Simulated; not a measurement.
**C2HF3O2: geometry and frequencies**

Wanted for C2HF3O2: geometry and frequencies.

Method: the levels named in each step.

### Step 1. The starting structure

Bond lengths: O1–C2 1.190 Å, C2–O3 1.317 Å, C2–C4 1.560 Å, C4–F5 1.336 Å, C4–F6 1.329 Å, C4–F7 1.337 Å, O3–H8 0.973 Å. Angles: O1–C2–O3 127.1°, O1–C2–C4 123.6°, O3–C2–C4 109.4°, C2–O3–H8 112.2°, C2–C4–F5 111.0°, C2–C4–F6 111.5°, C2–C4–F7 111.0°, F5–C4–F6 107.9°, F5–C4–F7 107.5°, F6–C4–F7 107.8°.

As a file:

```xyz
8

O     1.1971    1.4701   -0.5503
C     0.9297    0.4126   -0.0735
O     1.7670   -0.4510    0.4618
C    -0.5203   -0.1565    0.0044
F    -0.6162   -1.3163   -0.6526
F    -1.4025    0.6856   -0.5242
F    -0.8790   -0.3819    1.2727
H     2.6873   -0.1354    0.4350
```

### Step 2. A rough first relaxation, PBE-D4/def2-SVP

input.yaml

```yaml
crystal:
  periodic: [false, false, false]
  atoms:
    - { symbol: O, position_ang: [1.19715, 1.47006, -0.55034] }
    - { symbol: C, position_ang: [0.92966, 0.41263, -0.0735] }
    - { symbol: O, position_ang: [1.76699, -0.451, 0.46182] }
    - { symbol: C, position_ang: [-0.52033, -0.15649, 0.00443] }
    - { symbol: F, position_ang: [-0.61618, -1.3163, -0.65257] }
    - { symbol: F, position_ang: [-1.40253, 0.68561, -0.52418] }
    - { symbol: F, position_ang: [-0.87899, -0.38187, 1.27269] }
    - { symbol: H, position_ang: [2.68728, -0.13539, 0.43495] }
basis:
  gaussian: { orbitals: def2-SVP }
hamiltonian:
  xc: pbe
  dispersion: d4
relax:
  f_tol: 0.03
  max_steps: 200
```

Command:

```sh
> dft run input.yaml --threads 4 --pin off --max-ram 10240MiB --backend cpu --events-out ev --progress --plain --runs-dir out
```

The runs that follow: Relaxation, PBE0-D4/def2-TZVPP; Frequencies, PBE0-D4/def2-TZVPP.

Before running it: what results should come out? Wanted: O1–C2 at PBE0-D4/def2-TZVPP; C2–O3 at PBE0-D4/def2-TZVPP; C2–C4 at PBE0-D4/def2-TZVPP; frequencies at PBE0-D4/def2-TZVPP.

As calculated:

```
                         quantity            value
      O1–C2 at PBE0-D4/def2-TZVPP          1.191 Å
      C2–O3 at PBE0-D4/def2-TZVPP          1.328 Å
      C2–C4 at PBE0-D4/def2-TZVPP          1.545 Å
frequencies at PBE0-D4/def2-TZVPP  32 to 3800 cm⁻¹
```

Measured dipole moment of C2HF3O2: 2.28 D (NIST CCCBDB Release 22 (SRD 101), experimental dipoles). This calculation gives 2.21 D (-3.1 %). That is PBE0-D4/def2-TZVPP. No mode is imaginary, so the geometry is a minimum.

**Sources of the measured values.**

From NIST CCCBDB Release 22 (SRD 101), experimental dipoles, for the gas of C2HF3O2: dipole moment 2.28 D.

Cost: 3 timed runs behind this (inputs of 8 atoms) needed 12 s to 5.2 min of wall time each, on 4 threads of AMD EPYC (Zen 3). For example: PBE0-D4/def2-TZVPP relaxation, 70 s; PBE0-D4/def2-TZVPP vibrational analysis, 5.2 min. This isn't a like-for-like benchmark. The hosts were shared, so the times are rough. The program was a development build.
